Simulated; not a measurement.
# ZrH: biaxial against axial strain

This session takes ZrH and sets out to strain the cell in the xy plane and along z independently.

Method: DFT PBEsol, scalar-relativistic, plane waves, PAW.

**1. Starting point**

Symmetry: P4_2/mmc, No. 131, tetragonal system. Conventional cell: a = 3.243 Å, b = 3.243 Å, c = 4.948 Å, α = 90.00°, β = 90.00°, γ = 90.00°. Around Zr (site symmetry mmm) lie 4 H at 2.04 Å. H (site symmetry -4m2) is surrounded by 4 Zr at 2.04 Å.

Coordinates:

```
CELL_PARAMETERS angstrom
3.24279 0.00000 0.00000
0.00000 3.24279 0.00000
0.00000 0.00000 4.94800
ATOMIC_POSITIONS crystal
Zr 0.00000 0.50000 0.00000
Zr 0.50000 0.00000 0.50000
H 0.00000 0.00000 0.75000
H 0.00000 0.00000 0.25000
```

The cell is taken as given, not relaxed at this level.

**2. The undisturbed cell**

input.yaml

```yaml
crystal:
  lattice:
    - [3.2427916985, 0.0, 0.0]
    - [0.0, 3.2427916985, 0.0]
    - [0.0, 0.0, 4.948]
  atoms:
    - { symbol: Zr, position: [0.0, 0.5, 0.0] }
    - { symbol: Zr, position: [0.5, 0.0, 0.5] }
    - { symbol: H, position: [0.0, 0.0, 0.75] }
    - { symbol: H, position: [0.0, 0.0, 0.25] }
basis:
  ecutwfc: 420
kpoints:
  mp_grid: { grid: [14, 14, 10] }
hamiltonian:
  xc: pbesol
scf:
  occupations: { method: gaussian, width: 0.15 }
output:
  forces: true
  stress: true
  eigenvalues: true
  write_density: true
  write_potential: true
  elf: true
  volumetric_format: npy
```

Started as:

```sh
> dft run input.yaml --threads 1 --pin off --max-ram 2560MiB --backend cpu --events-out ev --progress --plain --runs-dir out
```

Log:

```text
Warning: RAYON_NUM_THREADS=1 ignored (pool sized by the plan → 1); use --threads N
Engine: dft, aarch64-unknown-linux-gnu
Pseudopotentials: kind: paw
Pseudopotential: Zr, paw, valence charge 12, recommended cutoff 420 eV (normal), Zr.paw
Pseudopotential: H, paw, valence charge 1, recommended cutoff 420 eV (normal), H.paw
Functional definition: PBEsol
  exchange = pbesol_x
  correlation = pbesol_c
Crystal: 4 atoms, lattice volume = 52.032 Å³
Basis set: ecut = 420 eV, 1025 PW (Γ), exchange–correlation on 48×48×72 points (8 copies of the dense FFT grid, shifted against one another)
Bands: 17, of which v1, the nominal top of the filled ones, is band 13 counted from 1 (12 counted from 0)
Symmetry: 16 space group operations
Space group: P42/mmc (ITA 131), of the structure as read, at distance tolerance 3.7e-5 Å
k-points: 216 of 1960
Non-local potential: Zr, projectors of the file, l = 0: 3, l = 1: 2, l = 2: 2, l = 3: 2
Non-local potential: H, projectors of the file, l = 0: 2, l = 1: 1
PAW form: soft (Blöchl's): semilocal exchange-correlation on the pseudo side does not see the compensation charge
PAW frozen core: Zr, regenerated for the run's functional, and the local potential with it (the file was generated under x = pbe(κ = 0.804, μ = 0.2195149727645171), c = pbe(β = 0.06672455060314922))
PAW one-centre angular grid: Zr, 590 points (default); XC on 64 Gauss nodes
PAW one-centre angular grid: H, 110 points (default); XC on 64 Gauss nodes
Initial density: superposition of atomic densities (neutral atoms: chi_scale 0, normalization atom), corrected by the library's trained network
Initial wavefunctions: pseudopotential atomic-orbital guess
Functional: x = pbesol(κ = 0.804, μ = 0.12345679012345678), c = pbesol(β = 0.046)
SCF iter   1: F=—  HF=-8290.482809 eV  |F-HF|=—  |Δ(HF+E_count)|=         —  Δρ=7.71e-3  dr2=2.54e-2  ethr=1.77e-3  ⟨swp⟩=4.5  Hψ=15064  notcnv=0
preconditioner: auto → Kerker (q_TF=auto, 2.430 Å⁻¹)  [metal: Δε(μ)=0.000 eV  Ē_g=4.902 eV  σ=0.150 eV  W_gap=0.00  n_scr=14 (ndim 8)  ℏωp=16.3 eV  f_vac=0.000  D(μ)=1.95/eV (n_scr^D=16)]
SCF iter   2: F=—  HF=-8290.478061 eV  |F-HF|=—  |Δ(HF+E_count)|=   4.75e-3  Δρ=4.62e-3  dr2=1.00e-2  ethr=9.76e-5  ⟨swp⟩=1.0  Hψ=5400  notcnv=0
SCF iter   3: F=—  HF=-8290.475198 eV  |F-HF|=—  |Δ(HF+E_count)|=   2.86e-3  Δρ=6.43e-4  dr2=2.25e-4  ethr=3.85e-5  ⟨swp⟩=2.1  Hψ=4548  notcnv=0
SCF iter   4: F=—  HF=-8290.475156 eV  |F-HF|=—  |Δ(HF+E_count)|=   4.20e-5  Δρ=1.73e-4  dr2=1.15e-5  ethr=8.65e-7  ⟨swp⟩=2.1  Hψ=4223  notcnv=0
SCF iter   5: F=—  HF=-8290.475157 eV  |F-HF|=—  |Δ(HF+E_count)|=   5.05e-7  Δρ=2.53e-5  dr2=1.86e-7  ethr=4.41e-8  ⟨swp⟩=1.9  Hψ=5547  notcnv=0
SCF iter   6: F=-8290.475157 eV  HF=-8290.475157 eV  |F-HF|=6.97e-10  |Δ(HF+E_count)|=   5.17e-8  Δρ=3.25e-6  dr2=3.05e-9  ethr=3.85e-10  ⟨swp⟩=7.6  Hψ=21739  notcnv=0
the search or the solves at the SCF's close seem to have found levels that the self-consistency loop had missed (the run counts 1). By its estimate they hold under 1e-12 electrons; where the run keeps them, the occupations were computed again with them
SCF 1 converged in 6 iterations: F = -8290.475157 eV  dr2 = 3.05e-9
SCF converged after 6 iterations
Free energy (F): -8290.475157 eV
Harris-Foulkes:  -8290.475157 eV  (|F-HF|=6.97e-10)
Internal energy: -8290.452618 eV  (E = F + TS)
E sigma→0 (E₀):  -8290.463887 eV
Entropy (-TS):   -0.022539 eV (-5.635 meV/atom)
Fermi energy:    12.682517 eV
--- Per-component energies (eV) ---
  E_band       = -218.889394
  E_kinetic    = 694.272186
  E_local      = -1322.559843  (includes V_loc(G=0)·N_el)
  E_nonlocal   = 164.863258
  E_hartree    = 406.839310
  E_xc         = -339.635124
  E_vxc        = -405.103260  (∫ρ·V_xc dr)
  E_paw        = -5800.880604  (= ΣΔE_a)
  E_vpaw       = -164.039013  (= ΣTr[D̂ρ^β])
  E_aug_tail   = -0.002422  (compensation charges beyond the density's cutoff)
  E_ewald      = -2093.680820
  E_core_change = 0.331441  (= ΣΔE_core)
  E_smearing   = -0.022539  (= −TS)
  E_closure    = -0.000000  (closes the sum)
  Σ components = -8290.475157   (vs F -8290.475157, Δ=0.00e0)
--- Forces (eV/Å), atoms counted from 1 ---
  atom   1  Zr     0.00000000     0.00000000     0.00000000
  atom   2  Zr     0.00000000     0.00000000     0.00000000
  atom   3  H      0.00000000     0.00000000     0.00000000
  atom   4  H      0.00000000     0.00000000     0.00000000
  max |Σ_I F_I| component: 4.34e-19 eV/Å
--- Stress (GPa, compression-positive) ---
       -3.090334       0.000000       0.000000
        0.000000      -3.090334       0.000000
        0.000000       0.000000      -1.542558
  P = ⅓ Tr σ = -2.5744 GPa (-25.744 kbar)
--- Band table (eV; the first three rows and the last of 216) ---
  k-point 0: bands = ["-36.1448", "-36.0367", "-14.5460", "-14.0461", "-14.0461", "-13.8427", "-13.8104", "-13.8104", "4.1730", "9.2245", "9.6537", "9.7888", "12.7194", "13.3352", "13.3352", "14.9637", "16.0172"]
  k-point 1: bands = ["-36.1422", "-36.0394", "-14.5301", "-14.0421", "-14.0421", "-13.8614", "-13.8146", "-13.8146", "4.2523", "8.7755", "9.8438", "10.0224", "12.6950", "13.3905", "13.3905", "14.8261", "16.0426"]
  k-point 2: bands = ["-36.1346", "-36.0471", "-14.4836", "-14.0307", "-14.0307", "-13.9151", "-13.8264", "-13.8264", "4.4867", "8.0987", "10.0063", "10.4887", "12.5890", "13.5551", "13.5551", "14.4442", "16.1172"]
  k-point 215: bands = ["-36.0052", "-36.0052", "-14.4871", "-14.4871", "-14.2606", "-14.2606", "-14.0668", "-14.0668", "7.2392", "7.2392", "10.7092", "10.7092", "12.3566", "12.3566", "14.2686", "14.2686", "17.7910"]
```

Run time: 12 s. Hardware: 1 thread of Arm Neoverse V1, shared host; peak memory 0.43 GiB.

Density in a lattice plane of the grid's cell (edges 3.24 and 4.95 Å, at 0.000 of the third edge), which holds Zr and H.

Ten even steps from '0' (0.11 e/Å³) to '9' (3.97 e/Å³):
```
0000000000000000
0000000000000000
1100000000000001
2210000000000012
4310000000000013
2210000111000012
1100012444210001
0000136898631000
0001269999962100
0001379979973100
0001269999962100
0000136898631000
1100012444210001
2210000111000012
4310000000000013
2210000000000012
1100000000000001
0000000000000000
0000000000000000
0000000000000000
```
Columns run along the first of these edges and rows up along the second, over one cell in 16 and 20 even steps from the bottom left corner. Atoms in the plane (fractional): Zr at (0.50, 0.50), H at (0.00, 0.75), H at (0.00, 0.25).

ELF in the same plane.

Ten even steps from '0' (0.08) to '9' (1.00):
```
2222234454432222
5543333444333345
9876433333334678
9997421111124799
9997310000013799
9985101232101589
9851125676521158
5411367777763114
2102577434775201
1002676202676200
2102577434775201
5411367777763114
9851125676521158
9985101232101589
9997310000013799
9997421111124799
9876433333334678
5543333444333345
2222234454432222
1111234555432111
```
Columns run along the first of these edges and rows up along the second, over one cell in 16 and 20 even steps from the bottom left corner. Atoms in the plane (fractional): Zr at (0.50, 0.50), H at (0.00, 0.75), H at (0.00, 0.25).

Both are smooth fields of the valence electrons: close to the nuclei they are not physical.

The highest ELF values outside the cores: 1.00 at H; 0.70 between the atoms, 1.9 Å from Zr.

Reference values: F = -8290.4752 eV; pressure -2.57 GPa; largest force 0.000 eV/Å; gap on the mesh none (metal).

**3. Next: biaxial against axial strain**

The cell is strained by p along both x and y and by q along z, with fractional coordinates fixed.

**4. Point p = -0.080, q = -0.080**

Edit input.yaml of step 2 so:

```diff
@@ -2,5 +2,5 @@
   lattice:
-    - [3.2427916985, 0.0, 0.0]
-    - [0.0, 3.2427916985, 0.0]
-    - [0.0, 0.0, 4.948]
+    - [2.9833683626, 0.0, 0.0]
+    - [0.0, 2.9833683626, 0.0]
+    - [0.0, 0.0, 4.55216]
   atoms:
@@ -22,5 +22 @@
   eigenvalues: true
-  write_density: true
-  write_potential: true
-  elf: true
-  volumetric_format: npy
```

Started as:

```sh
> dft run input.yaml --threads 1 --pin off --max-ram 2560MiB --backend cpu --events-out ev --progress --plain --runs-dir out
```

Log (excerpt; [...] marks lines left out):

```text
Warning: RAYON_NUM_THREADS=1 ignored (pool sized by the plan → 1); use --threads N
[...]
[... 4 set-up lines as earlier in the session ...]
[...]
Crystal: 4 atoms, lattice volume = 40.516 Å³
[...]
  atom   4  H      0.00000000     0.00000000     0.00000000
[...]
--- Stress (GPa, compression-positive) ---
       40.176411       0.000000       0.000000
        0.000000      40.176411       0.000000
        0.000000       0.000000      47.320087
  P = ⅓ Tr σ = 42.5576 GPa (425.576 kbar)
--- Band table (eV; the first three rows and the last of 216) ---
  k-point 0: bands = ["-31.4665", "-31.1488", "-10.4087", "-9.2192", "-9.2192", "-8.8047", "-8.7440", "-8.7440", "7.4617", "12.9004", "13.1414", "13.9373", "16.7600", "17.5480", "17.5480", "19.7905", "21.2645"]
[...]
```

Run time: 6.7 s. Hardware: 1 thread of Arm Neoverse V1, shared host; peak memory 0.39 GiB.

**5. p = -0.080, q = 0.000**

Edit input.yaml of step 4 so:

```diff
@@ -4,3 +4,3 @@
     - [0.0, 2.9833683626, 0.0]
-    - [0.0, 0.0, 4.55216]
+    - [0.0, 0.0, 4.948]
   atoms:
```

Started as:

```sh
> dft run input.yaml --threads 1 --pin off --max-ram 2560MiB --backend cpu --events-out ev --progress --plain --runs-dir out
```

Log (excerpt; [...] marks lines left out):

```text
[...]
SCF converged after 6 iterations
Free energy (F): -8290.058759 eV
[...]
E sigma→0 (E₀):  -8290.045969 eV
Entropy (-TS):   -0.025579 eV (-6.395 meV/atom)
Fermi energy:    15.190289 eV
[...]
--- Forces (eV/Å), atoms counted from 1 ---
  atom   1  Zr     0.00000000     0.00000000     0.00000000
  atom   2  Zr     0.00000000     0.00000000     0.00000000
  atom   3  H      0.00000000     0.00000000    -0.00000000
[...]
--- Stress (GPa, compression-positive) ---
       22.594918       0.000000       0.000000
        0.000000      22.594918       0.000000
        0.000000       0.000000      20.104305
  P = ⅓ Tr σ = 21.7647 GPa (217.647 kbar)
--- Band table (eV; the first three rows and the last of 216) ---
  k-point 0: bands = ["-33.0876", "-32.9056", "-11.8174", "-10.7671", "-10.7671", "-10.6540", "-10.4866", "-10.4866", "6.3871", "11.7914", "11.8453", "12.1361", "14.8587", "16.4975", "16.4975", "17.1287", "20.0618"]
[...]
```

Run time: 7.1 s. Hardware: 1 thread of Arm Neoverse V1, shared host; peak memory 0.4 GiB.

**6. p = -0.080, q = 0.080**

Edit input.yaml of step 5 so:

```diff
@@ -4,3 +4,3 @@
     - [0.0, 2.9833683626, 0.0]
-    - [0.0, 0.0, 4.948]
+    - [0.0, 0.0, 5.34384]
   atoms:
```

Started as:

```sh
> dft run input.yaml --threads 1 --pin off --max-ram 2560MiB --backend cpu --events-out ev --progress --plain --runs-dir out
```

Log (excerpt; [...] marks lines left out):

```text
[...]
SCF converged after 6 iterations
Free energy (F): -8290.255532 eV
[...]
E sigma→0 (E₀):  -8290.244293 eV
Entropy (-TS):   -0.022479 eV (-5.620 meV/atom)
Fermi energy:    13.801860 eV
[...]
--- Forces (eV/Å), atoms counted from 1 ---
  atom   1  Zr     0.00000000     0.00000000     0.00000000
  atom   2  Zr     0.00000000     0.00000000     0.00000000
  atom   3  H      0.00000000     0.00000000    -0.00000000
[...]
--- Stress (GPa, compression-positive) ---
       11.448105       0.000000       0.000000
        0.000000      11.448105       0.000000
        0.000000       0.000000      -1.111727
  P = ⅓ Tr σ = 7.2615 GPa (72.615 kbar)
--- Band table (eV; the first three rows and the last of 216) ---
  k-point 0: bands = ["-34.5171", "-34.4149", "-13.0685", "-12.2537", "-12.1424", "-12.1424", "-11.9747", "-11.9747", "5.4720", "10.0866", "10.7598", "11.2633", "13.2813", "14.9082", "15.6174", "15.6174", "18.9301"]
[...]
```

Wall time 7.2 s (1 thread of Arm Neoverse V1, shared host); peak memory 0.41 GiB.

**7. At p = 0.000, q = -0.080**

Edit input.yaml of step 6 so:

```diff
@@ -2,5 +2,5 @@
   lattice:
-    - [2.9833683626, 0.0, 0.0]
-    - [0.0, 2.9833683626, 0.0]
-    - [0.0, 0.0, 5.34384]
+    - [3.2427916985, 0.0, 0.0]
+    - [0.0, 3.2427916985, 0.0]
+    - [0.0, 0.0, 4.55216]
   atoms:
@@ -22 +22,5 @@
   eigenvalues: true
+  write_density: true
+  write_potential: true
+  elf: true
+  volumetric_format: npy
```

Started as:

```sh
> dft run input.yaml --threads 1 --pin off --max-ram 2560MiB --backend cpu --events-out ev --progress --plain --runs-dir out
```

Log:

```text
[... 30 lines left out ...]
SCF 1 converged in 6 iterations: F = -8290.329834 eV  dr2 = 1.96e-9
SCF converged after 6 iterations
Free energy (F): -8290.329834 eV
Harris-Foulkes:  -8290.329834 eV  (|F-HF|=5.38e-10)
Internal energy: -8290.302552 eV  (E = F + TS)
E sigma→0 (E₀):  -8290.316193 eV
Entropy (-TS):   -0.027283 eV (-6.821 meV/atom)
Fermi energy:    14.071190 eV
--- Per-component energies (eV) ---
  E_band       = -183.552735
  E_kinetic    = 701.259315
  E_local      = -1245.821313  (includes V_loc(G=0)·N_el)
  E_nonlocal   = 165.339308
  E_hartree    = 384.304054
  E_xc         = -342.126715
  E_vxc        = -408.411170  (∫ρ·V_xc dr)
  E_paw        = -5801.279135  (= ΣΔE_a)
  E_vpaw       = -164.525287  (= ΣTr[D̂ρ^β])
  E_aug_tail   = -0.002610  (compensation charges beyond the density's cutoff)
  E_ewald      = -2152.306898
  E_core_change = 0.331441  (= ΣΔE_core)
  E_smearing   = -0.027283  (= −TS)
  E_closure    = 0.000000  (closes the sum)
  Σ components = -8290.329834   (vs F -8290.329834, Δ=0.00e0)
--- Forces (eV/Å), atoms counted from 1 ---
  atom   1  Zr     0.00000000     0.00000000     0.00000000
  atom   2  Zr     0.00000000    -0.00000000     0.00000000
  atom   3  H      0.00000000     0.00000000     0.00000000
  atom   4  H      0.00000000     0.00000000     0.00000000
  max |Σ_I F_I| component: 2.29e-29 eV/Å
--- Stress (GPa, compression-positive) ---
        7.392598       0.000000       0.000000
        0.000000       7.392598       0.000000
        0.000000       0.000000      12.288960
  P = ⅓ Tr σ = 9.0247 GPa (90.247 kbar)
--- Band table (eV; the first three rows and the last of 216) ---
  k-point 0: bands = ["-34.6568", "-34.4704", "-13.1944", "-12.6367", "-12.6367", "-12.2436", "-12.2436", "-12.2378", "4.9998", "10.6565", "10.6690", "11.0194", "14.3513", "14.3513", "14.4645", "17.0532", "17.1805"]
  k-point 1: bands = ["-34.6522", "-34.4750", "-13.1737", "-12.6297", "-12.6297", "-12.2645", "-12.2510", "-12.2510", "5.0944", "10.2130", "10.7279", "11.3601", "14.4121", "14.4121", "14.4597", "17.0299", "17.0904"]
  k-point 2: bands = ["-34.6391", "-34.4884", "-13.1130", "-12.6098", "-12.6098", "-12.3407", "-12.2721", "-12.2721", "5.3727", "9.4972", "10.9386", "11.7905", "14.3679", "14.5934", "14.5934", "16.5975", "17.2000"]
  k-point 215: bands = ["-34.4736", "-34.4736", "-13.0868", "-13.0868", "-12.7502", "-12.7502", "-12.5928", "-12.5928", "8.3228", "8.3228", "11.9928", "11.9928", "13.6024", "13.6024", "15.9827", "15.9827", "19.1426"]
```

It took 11 s on 1 thread of Arm Neoverse V1, shared host; peak memory 0.42 GiB.

Density in a lattice plane of the grid's cell (edges 3.24 and 4.55 Å, at 0.000 of the third edge), which holds Zr and H.

Ten even steps from ' ' (0.12 e/Å³) to '@' (3.99 e/Å³):
```
                                    
                                    
....                              ..
--::..                          ..::
==--....                      ....--
--::..        ..........        ..::
....      ..::--++++++--::..      ..
        ..::++##@@@@@@##++::..      
        ..==##@@@@@@@@@@##==..      
        ::++%%@@%%##%%@@%%++::      
        ..==##@@@@@@@@@@##==..      
        ..::++##@@@@@@##++::..      
....      ..::--++++++--::..      ..
--::..        ..........        ..::
==--....                      ....--
--::..                          ..::
....                              ..
                                    
                                    
                                    
```
Columns run along the first of these edges and rows up along the second, over one cell in 18 and 20 even steps from the bottom left corner. Atoms in the plane (fractional): Zr at (0.50, 0.50), H at (0.00, 0.75), H at (0.00, 0.25).

ELF in the same plane.

Ten even steps from '0' (0.08) to '9' (1.00):
```
222223345554332222
655433334443333455
988643222222234688
999852110001125899
999841000100014899
999620124442102699
996212467776421269
652125777677752125
210136763236763101
100147751015774100
210136763236763101
652125777677752125
996212467776421269
999620124442102699
999841000100014899
999852110001125899
988643222222234688
655433334443333455
222223345554332222
111122345554322111
```
Columns run along the first of these edges and rows up along the second, over one cell in 18 and 20 even steps from the bottom left corner. Atoms in the plane (fractional): Zr at (0.50, 0.50), H at (0.00, 0.75), H at (0.00, 0.25).

Both are smooth fields of the valence electrons: close to the nuclei they are not physical.

Maxima of ELF outside the ion cores: 1.00 at H; 0.69 between the atoms, 1.9 Å from Zr.

(Continued in part 2 of 3.)
